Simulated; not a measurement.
# TaRu: tests of the settings

Aim, for TaRu: see how the k-point mesh shifted by half a step moves the results.

Method: DFT r2SCAN, scalar-relativistic, plane waves, PAW.

**1. Starting point**

It takes space group Pm-3m (No. 221, cubic). Conventional cell: a = 3.187 Å, b = 3.187 Å, c = 3.187 Å, α = 90.00°, β = 90.00°, γ = 90.00°. Ta (site symmetry m-3m) has 8 Ru at 2.76 Å as nearest neighbours. Ru (site symmetry m-3m) is surrounded by 8 Ta at 2.76 Å.

As a file:

```cif
data_structure
_symmetry_space_group_name_H-M 'P 1'
_symmetry_Int_Tables_number 1
_cell_length_a 3.1870
_cell_length_b 3.1870
_cell_length_c 3.1870
_cell_angle_alpha 90.000
_cell_angle_beta 90.000
_cell_angle_gamma 90.000
_cell_volume 32.37
loop_
_atom_site_label
_atom_site_type_symbol
_atom_site_fract_x
_atom_site_fract_y
_atom_site_fract_z
_atom_site_occupancy
Ta1 Ta 0.50000 0.50000 0.50000 1
Ru1 Ru 0.00000 0.00000 0.00000 1
```

The structure comes from the Crystallography Open Database; it is used as listed.

**2. The base input**

Input file input.yaml:

```yaml
crystal:
  lattice:
    - [3.187, 0.0, 0.0]
    - [0.0, 3.187, 0.0]
    - [0.0, 0.0, 3.187]
  atoms:
    - { symbol: Ta, position: [0.5, 0.5, 0.5] }
    - { symbol: Ru, position: [0.0, 0.0, 0.0] }
basis:
  ecutwfc: 500
kpoints:
  mp_grid: { grid: [14, 14, 14] }
hamiltonian:
  xc: r2scan
scf:
  occupations: { method: gaussian, width: 0.1 }
output:
  forces: true
  stress: true
  eigenvalues: true
  populations: true
```

Its results, from an earlier run: -7917.8138 eV/atom at zero smearing, pressure -7.64 GPa, largest force 0.000 eV/Å, no gap on the mesh, in 7 SCF cycles and 8.8 s.

**3. K-point mesh shifted by half a step set to 8×8×8**

Edit input.yaml of step 2 so:

```diff
@@ -11,3 +11,3 @@
 kpoints:
-  mp_grid: { grid: [14, 14, 14] }
+  mp_grid: { grid: [8, 8, 8], shift: [0.5, 0.5, 0.5] }
 hamiltonian:
@@ -20,2 +20 @@
   eigenvalues: true
-  populations: true
```

Log:

```text
Warning: RAYON_NUM_THREADS=2 ignored (pool sized by the plan → 2); use --threads N
Engine: dft, aarch64-unknown-linux-gnu
Pseudopotentials: kind: paw
Pseudopotential: Ta, paw, valence charge 13, recommended cutoff 500 eV (meta_gga), Ta.paw
Pseudopotential: Ru, paw, valence charge 16, recommended cutoff 500 eV (meta_gga), Ru.paw
Functional definition: r2SCAN
  parameter k0 = 0.174
  parameter k1 = 0.065
  parameter a1 = 4.9479
  exchange = r2scan_x(k0 = k0, k1 = k1, a1 = a1)
  correlation = r2scan_c
Crystal: 2 atoms, lattice volume = 32.370 Å³
Basis set: ecut = 500 eV, 799 PW (Γ), exchange–correlation on 96×96×96 points (64 copies of the dense FFT grid, shifted against one another)
Bands: 19, of which v1, the nominal top of the filled ones, is band 15 counted from 1 (14 counted from 0)
Symmetry: 48 space group operations
Space group: Pm-3m (ITA 221), of the structure as read, at distance tolerance 3.2e-5 Å
k-points: 20 of 512
Non-local potential: Ta, projectors of the file, l = 0: 3, l = 1: 2, l = 2: 2, l = 3: 1
Non-local potential: Ru, projectors of the file, l = 0: 3, l = 1: 2, l = 2: 2, l = 3: 1
PAW form: soft (Blöchl's): semilocal exchange-correlation on the pseudo side does not see the compensation charge
PAW frozen core: Ta, regenerated for the run's functional (the file was generated under x = pbe(κ = 0.804, μ = 0.2195149727645171), c = pbe(β = 0.06672455060314922))
PAW frozen core: Ru, regenerated for the run's functional (the file was generated under x = pbe(κ = 0.804, μ = 0.2195149727645171), c = pbe(β = 0.06672455060314922))
PAW one-centre angular grid: Ta, 590 points (default); XC on 160 Gauss nodes
PAW one-centre angular grid: Ru, 590 points (default); XC on 160 Gauss nodes
Initial density: superposition of atomic densities (neutral atoms: chi_scale 0, normalization atom), corrected by the library's trained network
Initial wavefunctions: pseudopotential atomic-orbital guess
Functional: x = r2scan, c = r2scan; τ floored in thin density (d = 2e-4 eV/Å³)
SCF iter   1: F=—  HF=-15835.617546 eV  |F-HF|=—  |Δ(HF+E_count)|=         —  Δρ=9.96e-3  dr2=1.14e-2  dr2_τ=3.08e-2  ethr=1.77e-3  ⟨swp⟩=5.2  Hψ=1670  notcnv=0
preconditioner: auto → none  [insulator: Δε(μ)=0.128 eV  Ē_g=5.697 eV  σ=0.100 eV  W_gap=0.51  n_scr=6 (ndim 8)  ℏωp=23.5 eV  f_vac=0.000  D(μ)=3.52/eV (n_scr^D=56)  ε∞_Penn≈18.1]
SCF iter   2: F=—  HF=-15835.639466 eV  |F-HF|=—  |Δ(HF+E_count)|=   2.19e-2  Δρ=9.28e-3  dr2=4.71e-2  dr2_τ=3.10e-3  ethr=3.91e-5  ⟨swp⟩=2.0  Hψ=869  notcnv=0  defer=2
SCF iter   3: F=—  HF=-15835.637261 eV  |F-HF|=—  |Δ(HF+E_count)|=   2.20e-3  Δρ=8.00e-3  dr2=2.39e-2  dr2_τ=2.48e-3  ethr=3.91e-5  ⟨swp⟩=2.0  Hψ=567  notcnv=0  defer=2
SCF iter   4: F=—  HF=-15835.635890 eV  |F-HF|=—  |Δ(HF+E_count)|=   1.37e-3  Δρ=3.59e-3  dr2=4.59e-3  dr2_τ=5.26e-5  ethr=3.91e-5  ⟨swp⟩=1.3  Hψ=381  notcnv=0  defer=2
SCF iter   5: F=—  HF=-15835.635620 eV  |F-HF|=—  |Δ(HF+E_count)|=   2.70e-4  Δρ=9.54e-4  dr2=4.21e-4  dr2_τ=6.89e-6  ethr=1.58e-5  ⟨swp⟩=1.1  Hψ=378  notcnv=0  defer=2
SCF iter   6: F=—  HF=-15835.635590 eV  |F-HF|=—  |Δ(HF+E_count)|=   3.00e-5  Δρ=9.80e-5  dr2=1.88e-6  dr2_τ=4.73e-7  ethr=1.45e-6  ⟨swp⟩=1.5  Hψ=392  notcnv=0  defer=2
SCF iter   7: F=—  HF=-15835.635594 eV  |F-HF|=—  |Δ(HF+E_count)|=   4.35e-6  Δρ=1.91e-5  dr2=1.19e-7  dr2_τ=7.51e-9  ethr=6.47e-9  ⟨swp⟩=2.7  Hψ=710  notcnv=0  defer=2
SCF iter   8: F=-15835.635594 eV  HF=-15835.635594 eV  |F-HF|=4.73e-10  |Δ(HF+E_count)|=   1.29e-8  Δρ=2.15e-6  dr2=1.13e-9  dr2_τ=4.52e-10  ethr=3.45e-10  ⟨swp⟩=4.9  Hψ=1244  notcnv=0
SCF 1 converged in 8 iterations: F = -15835.635594 eV  dr2 = 1.13e-9
SCF converged after 8 iterations
Free energy (F): -15835.635594 eV
Harris-Foulkes:  -15835.635594 eV  (|F-HF|=4.73e-10)
Internal energy: -15835.618347 eV  (E = F + TS)
E sigma→0 (E₀):  -15835.626970 eV
Entropy (-TS):   -0.017248 eV (-8.624 meV/atom)
Fermi energy:    21.100275 eV
--- Per-component energies (eV) ---
  E_band       = -216.668952
  E_kinetic    = 879.161524
  E_local      = -1960.245801  (includes V_loc(G=0)·N_el)
  E_nonlocal   = 357.075080
  E_hartree    = 657.143193
  E_xc         = -388.181658
  E_vxc        = -488.263845  (∫ρ·V_xc dr)
  E_paw        = -11901.682461  (= ΣΔE_a)
  E_vpaw       = -348.662555  (= ΣTr[D̂ρ^β])
  E_aug_tail   = 0.000167  (compensation charges beyond the density's cutoff)
  E_vtau       = 29.979699  (kinetic-family band-sum trace: ∫τ·v_τ [+ j·A + Jᵃ·Aᵃ] dr)
  E_ewald      = -3477.821154
  E_core_change = -1.067236  (= ΣΔE_core)
  E_smearing   = -0.017248  (= −TS)
  E_closure    = -0.000000  (closes the sum)
  Σ components = -15835.635594   (vs F -15835.635594, Δ=0.00e0)
--- Forces (eV/Å), atoms counted from 1 ---
  atom   1  Ta     0.00000000    -0.00000000     0.00000000
  atom   2  Ru    -0.00000000    -0.00000000    -0.00000000
  max |Σ_I F_I| component: 3.41e-29 eV/Å
--- Stress (GPa, compression-positive) ---
       -7.890340      -0.000000       0.000000
        0.000000      -7.890340       0.000000
        0.000000       0.000000      -7.890340
  P = ⅓ Tr σ = -7.8903 GPa (-78.903 kbar)
--- Band table (eV; the first three rows and the last of 20) ---
  k-point 0: bands = ["-54.3756", "-49.5752", "-23.5711", "-23.5711", "-23.5679", "-15.2677", "-15.2593", "-15.2593", "12.0526", "15.1210", "15.1210", "18.4392", "18.4392", "18.7152", "22.0403", "22.0403", "23.9747", "24.8505", "24.8505"]
  k-point 1: bands = ["-54.3730", "-49.5726", "-23.5981", "-23.5658", "-23.5643", "-15.3537", "-15.2614", "-15.2595", "12.7222", "15.4619", "15.6004", "18.2750", "18.3519", "18.9643", "21.3733", "22.3085", "22.6593", "23.3741", "24.7615"]
  k-point 2: bands = ["-54.3694", "-49.5688", "-23.6367", "-23.5585", "-23.5584", "-15.4791", "-15.2598", "-15.2586", "13.8927", "16.1020", "16.2030", "18.2378", "18.2468", "19.1083", "20.3306", "21.7069", "22.0176", "22.5275", "24.2123"]
  k-point 19: bands = ["-54.3530", "-49.5410", "-23.6484", "-23.6464", "-23.6464", "-15.5114", "-15.5114", "-15.5063", "16.6259", "16.9391", "16.9391", "17.9801", "17.9801", "17.9896", "20.9244", "20.9244", "25.1134", "25.1134", "28.6701"]
```

Wall time 2 s (2 threads of an Arm CPU, shared host); peak memory 0.35 GiB.

Read-out: -7917.8135 eV/atom at zero smearing, pressure -7.89 GPa and no gap on the mesh.

**4. K-point mesh shifted by half a step: 10×10×10**

Edit input.yaml of step 3 so:

```diff
@@ -11,3 +11,3 @@
 kpoints:
-  mp_grid: { grid: [8, 8, 8], shift: [0.5, 0.5, 0.5] }
+  mp_grid: { grid: [10, 10, 10], shift: [0.5, 0.5, 0.5] }
 hamiltonian:
```

Log:

```text
Warning: RAYON_NUM_THREADS=2 ignored (pool sized by the plan → 2); use --threads N
[... 10 set-up lines as earlier in the session ...]
Crystal: 2 atoms, lattice volume = 32.370 Å³
Basis set: ecut = 500 eV, 799 PW (Γ), exchange–correlation on 96×96×96 points (64 copies of the dense FFT grid, shifted against one another)
Bands: 19, of which v1, the nominal top of the filled ones, is band 15 counted from 1 (14 counted from 0)
[... 2 set-up lines as earlier in the session ...]
k-points: 35 of 1000
[... 10 set-up lines as earlier in the session ...]
SCF iter   1: F=—  HF=-15835.618557 eV  |F-HF|=—  |Δ(HF+E_count)|=         —  Δρ=8.90e-3  dr2=8.88e-3  dr2_τ=2.98e-2  ethr=1.77e-3  ⟨swp⟩=5.2  Hψ=2931  notcnv=0
preconditioner: auto → none  [metal: Δε(μ)=0.048 eV  Ē_g=5.721 eV  σ=0.100 eV  W_gap=0.26  n_scr=6 (ndim 8)  ℏωp=23.5 eV  f_vac=0.000  D(μ)=3.43/eV (n_scr^D=32)  sad-step TF]
SCF iter   2: F=—  HF=-15835.635691 eV  |F-HF|=—  |Δ(HF+E_count)|=   1.71e-2  Δρ=5.41e-3  dr2=9.20e-3  dr2_τ=5.81e-4  ethr=3.06e-5  ⟨swp⟩=2.1  Hψ=1414  notcnv=0
SCF iter   3: F=—  HF=-15835.642410 eV  |F-HF|=—  |Δ(HF+E_count)|=   6.72e-3  Δρ=1.17e-2  dr2=6.96e-2  dr2_τ=5.71e-3  ethr=3.06e-5  ⟨swp⟩=2.0  Hψ=897  notcnv=0  recentre
SCF iter   4: F=—  HF=-15835.635628 eV  |F-HF|=—  |Δ(HF+E_count)|=   6.78e-3  Δρ=2.86e-3  dr2=7.95e-4  dr2_τ=9.97e-5  ethr=3.06e-5  ⟨swp⟩=2.0  Hψ=888  notcnv=0
SCF iter   5: F=—  HF=-15835.636028 eV  |F-HF|=—  |Δ(HF+E_count)|=   4.00e-4  Δρ=4.13e-4  dr2=6.71e-5  dr2_τ=5.04e-6  ethr=2.74e-6  ⟨swp⟩=2.7  Hψ=1155  notcnv=0
SCF iter   6: F=—  HF=-15835.636045 eV  |F-HF|=—  |Δ(HF+E_count)|=   1.70e-5  Δρ=1.31e-4  dr2=9.10e-6  dr2_τ=4.41e-7  ethr=2.31e-7  ⟨swp⟩=1.0  Hψ=660  notcnv=0
SCF iter   7: F=—  HF=-15835.636044 eV  |F-HF|=—  |Δ(HF+E_count)|=   3.75e-7  Δρ=2.31e-5  dr2=1.89e-7  dr2_τ=1.96e-8  ethr=3.14e-8  ⟨swp⟩=1.2  Hψ=680  notcnv=0
SCF iter   8: F=—  HF=-15835.636044 eV  |F-HF|=—  |Δ(HF+E_count)|=   3.15e-8  Δρ=1.33e-5  dr2=1.12e-7  dr2_τ=6.03e-9  ethr=3.45e-10  ⟨swp⟩=5.5  Hψ=2424  notcnv=0
SCF iter   9: F=-15835.636044 eV  HF=-15835.636044 eV  |F-HF|=2.72e-9  |Δ(HF+E_count)|=   7.92e-9  Δρ=2.59e-6  dr2=3.51e-9  dr2_τ=1.78e-10  ethr=3.45e-10  ⟨swp⟩=3.9  Hψ=1807  notcnv=0
SCF 1 converged in 9 iterations: F = -15835.636044 eV  dr2 = 3.51e-9
SCF converged after 9 iterations
Free energy (F): -15835.636044 eV
Harris-Foulkes:  -15835.636044 eV  (|F-HF|=2.72e-9)
Internal energy: -15835.618699 eV  (E = F + TS)
E sigma→0 (E₀):  -15835.627372 eV
Entropy (-TS):   -0.017346 eV (-8.673 meV/atom)
Fermi energy:    21.113557 eV
--- Per-component energies (eV) ---
  E_band       = -216.641895
  E_kinetic    = 879.174608
  E_local      = -1960.280175  (includes V_loc(G=0)·N_el)
  E_nonlocal   = 357.066572
  E_hartree    = 657.172536
  E_xc         = -388.181486
  E_vxc        = -488.268799  (∫ρ·V_xc dr)
  E_paw        = -11901.682531  (= ΣΔE_a)
  E_vpaw       = -348.663200  (= ΣTr[D̂ρ^β])
  E_aug_tail   = 0.000167  (compensation charges beyond the density's cutoff)
  E_vtau       = 29.982548  (kinetic-family band-sum trace: ∫τ·v_τ [+ j·A + Jᵃ·Aᵃ] dr)
  E_ewald      = -3477.821154
  E_core_change = -1.067236  (= ΣΔE_core)
  E_smearing   = -0.017346  (= −TS)
  E_closure    = -0.000000  (closes the sum)
  Σ components = -15835.636044   (vs F -15835.636044, Δ=0.00e0)
--- Forces (eV/Å), atoms counted from 1 ---
  atom   1  Ta     0.00000000    -0.00000000     0.00000000
  atom   2  Ru    -0.00000000     0.00000000    -0.00000000
  max |Σ_I F_I| component: 3.58e-29 eV/Å
--- Stress (GPa, compression-positive) ---
       -7.770155      -0.000000       0.000000
        0.000000      -7.770155       0.000000
        0.000000       0.000000      -7.770155
  P = ⅓ Tr σ = -7.7702 GPa (-77.702 kbar)
--- Band table (eV; the first three rows and the last of 35) ---
  k-point 0: bands = ["-54.3697", "-49.5814", "-23.5638", "-23.5638", "-23.5617", "-15.2669", "-15.2612", "-15.2612", "11.9575", "15.0630", "15.0630", "18.4754", "18.4754", "18.6549", "22.0704", "22.0704", "24.3377", "24.9545", "24.9545"]
  k-point 1: bands = ["-54.3680", "-49.5796", "-23.5818", "-23.5603", "-23.5590", "-15.3253", "-15.2631", "-15.2613", "12.3984", "15.2866", "15.3851", "18.3611", "18.4213", "18.8427", "21.6062", "22.2517", "23.2617", "23.8387", "24.9015"]
  k-point 2: bands = ["-54.3652", "-49.5768", "-23.6114", "-23.5546", "-23.5542", "-15.4230", "-15.2617", "-15.2615", "13.2128", "15.7193", "15.8922", "18.3000", "18.3484", "19.0457", "20.8123", "22.2089", "22.5085", "22.6310", "24.4805"]
  k-point 34: bands = ["-54.3464", "-49.5462", "-23.6426", "-23.6413", "-23.6413", "-15.5207", "-15.5207", "-15.5172", "16.7339", "16.9582", "16.9582", "17.9744", "17.9744", "18.0010", "20.8834", "20.8834", "25.2314", "25.2314", "28.7314"]
```

Wall time 3.1 s (2 threads of an Arm CPU, shared host); peak memory 0.37 GiB.

Read-out: -7917.8137 eV/atom at zero smearing, pressure -7.77 GPa and no gap on the mesh.

**5. K-point mesh shifted by half a step: 12×12×12**

Edit input.yaml of step 4 so:

```diff
@@ -11,3 +11,3 @@
 kpoints:
-  mp_grid: { grid: [10, 10, 10], shift: [0.5, 0.5, 0.5] }
+  mp_grid: { grid: [12, 12, 12], shift: [0.5, 0.5, 0.5] }
 hamiltonian:
```

Log:

```text
Warning: RAYON_NUM_THREADS=2 ignored (pool sized by the plan → 2); use --threads N
[... 10 set-up lines as earlier in the session ...]
Crystal: 2 atoms, lattice volume = 32.370 Å³
Basis set: ecut = 500 eV, 799 PW (Γ), exchange–correlation on 96×96×96 points (64 copies of the dense FFT grid, shifted against one another)
Bands: 19, of which v1, the nominal top of the filled ones, is band 15 counted from 1 (14 counted from 0)
[... 2 set-up lines as earlier in the session ...]
k-points: 56 of 1728
[... 10 set-up lines as earlier in the session ...]
SCF iter   1: F=—  HF=-15835.618381 eV  |F-HF|=—  |Δ(HF+E_count)|=         —  Δρ=9.64e-3  dr2=1.05e-2  dr2_τ=3.06e-2  ethr=1.77e-3  ⟨swp⟩=5.1  Hψ=4627  notcnv=0
preconditioner: auto → none  [metal: Δε(μ)=0.030 eV  Ē_g=5.713 eV  σ=0.100 eV  W_gap=0.17  n_scr=6 (ndim 8)  ℏωp=23.5 eV  f_vac=0.000  D(μ)=3.39/eV (n_scr^D=32)  sad-step TF]
SCF iter   2: F=—  HF=-15835.635903 eV  |F-HF|=—  |Δ(HF+E_count)|=   1.75e-2  Δρ=5.77e-3  dr2=1.04e-2  dr2_τ=7.49e-4  ethr=3.63e-5  ⟨swp⟩=2.1  Hψ=2266  notcnv=0
SCF iter   3: F=—  HF=-15835.642060 eV  |F-HF|=—  |Δ(HF+E_count)|=   6.16e-3  Δρ=1.13e-2  dr2=6.31e-2  dr2_τ=5.23e-3  ethr=3.60e-5  ⟨swp⟩=2.0  Hψ=1428  notcnv=0  recentre
SCF iter   4: F=—  HF=-15835.635806 eV  |F-HF|=—  |Δ(HF+E_count)|=   6.25e-3  Δρ=3.23e-3  dr2=9.56e-4  dr2_τ=1.13e-4  ethr=3.60e-5  ⟨swp⟩=2.0  Hψ=1410  notcnv=0
SCF iter   5: F=—  HF=-15835.636316 eV  |F-HF|=—  |Δ(HF+E_count)|=   5.11e-4  Δρ=5.27e-4  dr2=1.41e-4  dr2_τ=8.61e-6  ethr=3.29e-6  ⟨swp⟩=2.7  Hψ=1893  notcnv=0
SCF iter   6: F=—  HF=-15835.636317 eV  |F-HF|=—  |Δ(HF+E_count)|=   9.22e-7  Δρ=1.26e-4  dr2=8.20e-6  dr2_τ=3.74e-7  ethr=4.88e-7  ⟨swp⟩=1.0  Hψ=1053  notcnv=0
SCF iter   7: F=—  HF=-15835.636321 eV  |F-HF|=—  |Δ(HF+E_count)|=   3.61e-6  Δρ=1.97e-5  dr2=1.17e-7  dr2_τ=1.77e-8  ethr=2.83e-8  ⟨swp⟩=1.2  Hψ=1094  notcnv=0
SCF iter   8: F=-15835.636321 eV  HF=-15835.636321 eV  |F-HF|=7.56e-8  |Δ(HF+E_count)|=   3.30e-8  Δρ=1.20e-5  dr2=8.86e-8  dr2_τ=5.24e-9  ethr=3.45e-10  ⟨swp⟩=5.3  Hψ=3647  notcnv=0
SCF 1 converged in 8 iterations: F = -15835.636321 eV  dr2 = 8.86e-8
SCF converged after 8 iterations
Free energy (F): -15835.636321 eV
Harris-Foulkes:  -15835.636321 eV  (|F-HF|=7.56e-8)
Internal energy: -15835.619324 eV  (E = F + TS)
E sigma→0 (E₀):  -15835.627823 eV
Entropy (-TS):   -0.016996 eV (-8.498 meV/atom)
Fermi energy:    21.095125 eV
--- Per-component energies (eV) ---
  E_band       = -216.694429
  E_kinetic    = 879.152790
  E_local      = -1960.183457  (includes V_loc(G=0)·N_el)
  E_nonlocal   = 357.051019
  E_hartree    = 657.106672
  E_xc         = -388.181935
  E_vxc        = -488.260100  (∫ρ·V_xc dr)
  E_paw        = -11901.676189  (= ΣΔE_a)
  E_vpaw       = -348.652711  (= ΣTr[D̂ρ^β])
  E_aug_tail   = 0.000167  (compensation charges beyond the density's cutoff)
  E_vtau       = 29.976892  (kinetic-family band-sum trace: ∫τ·v_τ [+ j·A + Jᵃ·Aᵃ] dr)
  E_ewald      = -3477.821154
  E_core_change = -1.067236  (= ΣΔE_core)
  E_smearing   = -0.016996  (= −TS)
  E_closure    = -0.000000  (closes the sum)
  Σ components = -15835.636321   (vs F -15835.636321, Δ=0.00e0)
--- Forces (eV/Å), atoms counted from 1 ---
  atom   1  Ta     0.00000000     0.00000000     0.00000000
  atom   2  Ru    -0.00000000     0.00000000     0.00000000
  max |Σ_I F_I| component: 1.37e-29 eV/Å
--- Stress (GPa, compression-positive) ---
       -7.817063       0.000000       0.000000
        0.000000      -7.817063       0.000000
        0.000000       0.000000      -7.817063
  P = ⅓ Tr σ = -7.8171 GPa (-78.171 kbar)
--- Band table (eV; the first three rows and the last of 56) ---
  k-point 0: bands = ["-54.3756", "-49.5799", "-23.5685", "-23.5685", "-23.5670", "-15.2614", "-15.2574", "-15.2574", "11.9055", "15.0289", "15.0289", "18.4894", "18.4894", "18.6147", "22.0859", "22.0859", "24.5639", "25.0177", "25.0177"]
  k-point 1: bands = ["-54.3744", "-49.5786", "-23.5813", "-23.5660", "-23.5650", "-15.3033", "-15.2589", "-15.2574", "12.2163", "15.1862", "15.2582", "18.4068", "18.4524", "18.7537", "21.7481", "22.2138", "23.6965", "24.1539", "24.9830"]
  k-point 2: bands = ["-54.3722", "-49.5765", "-23.6038", "-23.5617", "-23.5611", "-15.3786", "-15.2582", "-15.2575", "12.8056", "15.4942", "15.6529", "18.3472", "18.3981", "18.9291", "21.1436", "22.3979", "22.7652", "23.1133", "24.6686"]
  k-point 55: bands = ["-54.3520", "-49.5442", "-23.6482", "-23.6472", "-23.6472", "-15.5211", "-15.5211", "-15.5186", "16.7980", "16.9643", "16.9643", "17.9726", "17.9726", "18.0007", "20.8573", "20.8573", "25.2979", "25.2979", "28.6487"]
```

Wall time 3.9 s (2 threads of an Arm CPU, shared host); peak memory 0.39 GiB.

This run gives -7917.8139 eV/atom at zero smearing, pressure -7.82 GPa and no gap on the mesh.

**6. What the k-point mesh shifted by half a step changes**

ΔE: energy per atom at zero smearing, less that of the base run (14×14×14 mesh through Γ, Gaussian smearing of 0.1 eV). Pressure is positive in compression.

```
shifted mesh  ΔE (meV/atom)  pressure (GPa)  irreducible points  SCF cycles  CPU time
       8×8×8           0.32           -7.89                  20           8     3.8 s
    10×10×10           0.12           -7.77                  35           9     5.8 s
    12×12×12          -0.10           -7.82                  56           8     7.5 s
```

The times were taken beside other jobs on the same host; read them as orders of magnitude.

**7. Summary of results**

```
                                                 quantity                   value
largest energy shift, k-point mesh shifted by half a step  0.32 meV/atom at 8×8×8
```

**Reading.** The densest shifted mesh lands 0.10 meV/atom from the base run. Spin-orbit coupling is left out for Ta.
